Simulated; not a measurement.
## Molecular dynamics of Li7Si2O8

Input:

```yaml
accuracy: low
crystal:
  lattice:
    - [5.13138, 0.0, 0.0]
    - [1.897728, 4.767825, 0.0]
    - [2.492252, 0.039727, 7.253033]
  atoms:
    - { symbol: Li, position: [0.2371, 0.2649, 0.9945] }
    - { symbol: Li, position: [0.7629, 0.7351, 0.0055] }
    - { symbol: Li, position: [0.5101, 0.7634, 0.4428] }
    - { symbol: Li, position: [0.4899, 0.2366, 0.5572] }
    - { symbol: Li, position: [0.6099, 0.2121, 0.1919] }
    - { symbol: Li, position: [0.0752, 0.2521, 0.4072] }
    - { symbol: Li, position: [0.9248, 0.7479, 0.5928] }
    - { symbol: Si, position: [0.158, 0.7822, 0.2373] }
    - { symbol: Si, position: [0.842, 0.2178, 0.7627] }
    - { symbol: O, position: [0.639, 0.0145, 0.8063] }
    - { symbol: O, position: [0.361, 0.9855, 0.1937] }
    - { symbol: O, position: [0.1498, 0.6651, 0.0487] }
    - { symbol: O, position: [0.8502, 0.3349, 0.9513] }
    - { symbol: O, position: [0.8206, 0.9699, 0.3679] }
    - { symbol: O, position: [0.1794, 0.0301, 0.6321] }
    - { symbol: O, position: [0.2992, 0.5197, 0.373] }
    - { symbol: O, position: [0.7008, 0.4803, 0.627] }
basis:
  ecutwfc: 420.0
kpoints:
  mp_grid: { grid: [2, 2, 1] }
hamiltonian:
  xc: pbe
scf:
  occupations: { method: fermi_dirac, width: 0.05 }
  lower_state_search: "off"
md:
  timestep: 1
  n_steps: 400
  ensemble: nvt_langevin
  temperature: 500.0
  initial_velocities: maxwell_boltzmann
  seed: 672153
  friction: 0.01
```

Command:

```bash
$ dft run input.yaml --threads 1 --pin off --max-ram 3072MiB --backend cpu --events-out ev --progress --plain --runs-dir out
```

It starts from an unrelaxed structure (largest force component 1.39 eV/Å).

Output, in part (step lines):

```
md step     0: t =     0.00 fs  T =   470.6 K  F+E_penalty+E_count = -7261.66350561 eV  E_kin = 1.034080 eV  (14 SCF iters)
md step     1: t =     1.00 fs  T =   474.5 K  F+E_penalty+E_count = -7261.67293562 eV  E_kin = 1.042629 eV  (11 SCF iters)
md step     2: t =     2.00 fs  T =   427.9 K  F+E_penalty+E_count = -7261.66702274 eV  E_kin = 0.940260 eV  (11 SCF iters)
md step     3: t =     3.00 fs  T =   411.8 K  F+E_penalty+E_count = -7261.64788105 eV  E_kin = 0.904840 eV  (11 SCF iters)
md step     4: t =     4.00 fs  T =   377.4 K  F+E_penalty+E_count = -7261.61632875 eV  E_kin = 0.829368 eV  (10 SCF iters)
md step     5: t =     5.00 fs  T =   361.3 K  F+E_penalty+E_count = -7261.57561725 eV  E_kin = 0.793901 eV  (7 SCF iters)
md step     6: t =     6.00 fs  T =   347.4 K  F+E_penalty+E_count = -7261.52446444 eV  E_kin = 0.763396 eV  (7 SCF iters)
md step     7: t =     7.00 fs  T =   328.4 K  F+E_penalty+E_count = -7261.46543527 eV  E_kin = 0.721553 eV  (8 SCF iters)
[... lines left out ...]
md step   400: t =   400.00 fs  T =   426.9 K  F+E_penalty+E_count = -7261.43569659 eV  E_kin = 0.938018 eV  (12 SCF iters)
```

The steps, from the saved trajectory:

| time (fs) | T (K) | potential energy less start (eV) |
| --- | --- | --- |
| 0.0 | 471 | 0.000 |
| 13.0 | 228 | 0.335 |
| 26.0 | 242 | 0.215 |
| 39.0 | 463 | 0.056 |
| 52.0 | 367 | 0.275 |
| 65.0 | 297 | 0.532 |
| 78.0 | 460 | 0.197 |
| 91.0 | 437 | 0.241 |
| 104.0 | 320 | 0.476 |
| 117.0 | 329 | 0.335 |
| 130.0 | 326 | 0.290 |
| 143.0 | 390 | 0.194 |
| 156.0 | 389 | 0.344 |
| 169.0 | 463 | 0.371 |
| 182.0 | 510 | 0.271 |
| 195.0 | 451 | 0.459 |
| 208.0 | 341 | 0.676 |
| 221.0 | 367 | 0.399 |
| 234.0 | 460 | 0.341 |
| 247.0 | 440 | 0.433 |
| 260.0 | 434 | 0.412 |
| 273.0 | 381 | 0.335 |
| 286.0 | 414 | 0.294 |
| 299.0 | 407 | 0.362 |
| 312.0 | 427 | 0.276 |
| 325.0 | 427 | 0.238 |
| 338.0 | 307 | 0.467 |
| 351.0 | 388 | 0.291 |
| 364.0 | 473 | 0.157 |
| 377.0 | 424 | 0.396 |
| 390.0 | 332 | 0.596 |

The run went to its last step. The mean temperature of the second half is 19 % below the set value. A run of 0.4 ps of so small a system gives no equilibrium averages. Limits of this set-up: coarse k mesh, odd electron count without spin, low accuracy level.

Mean squared displacements from the first frame to the last, about the centre of mass: Li 0.28 Å², Si 0.01 Å², O 0.04 Å².

Last frame:

```xyz
17
Lattice="5.1314 0.0000 0.0000 1.8977 4.7678 0.0000 2.4923 0.0397 7.2530" Properties=species:S:1:pos:R:3
Li 3.935 0.005 6.449
Li 5.553 3.081 0.030
Li 5.385 3.610 3.119
Li 4.504 1.039 3.681
Li 4.108 0.684 1.138
Li 2.156 0.977 2.567
Li 7.668 3.250 4.157
Si 3.082 3.626 1.585
Si 6.794 0.853 5.291
O 5.635 -0.221 5.644
O 4.434 4.531 1.231
O 2.368 3.184 0.255
O 7.431 1.334 6.768
O 7.060 4.460 2.453
O 2.795 0.248 4.226
O 3.501 2.454 2.603
O 6.162 2.017 4.270
```

Time of the run: 16 min on 1 thread of Arm Neoverse V1, on a shared host, peak memory 0.4 GiB.
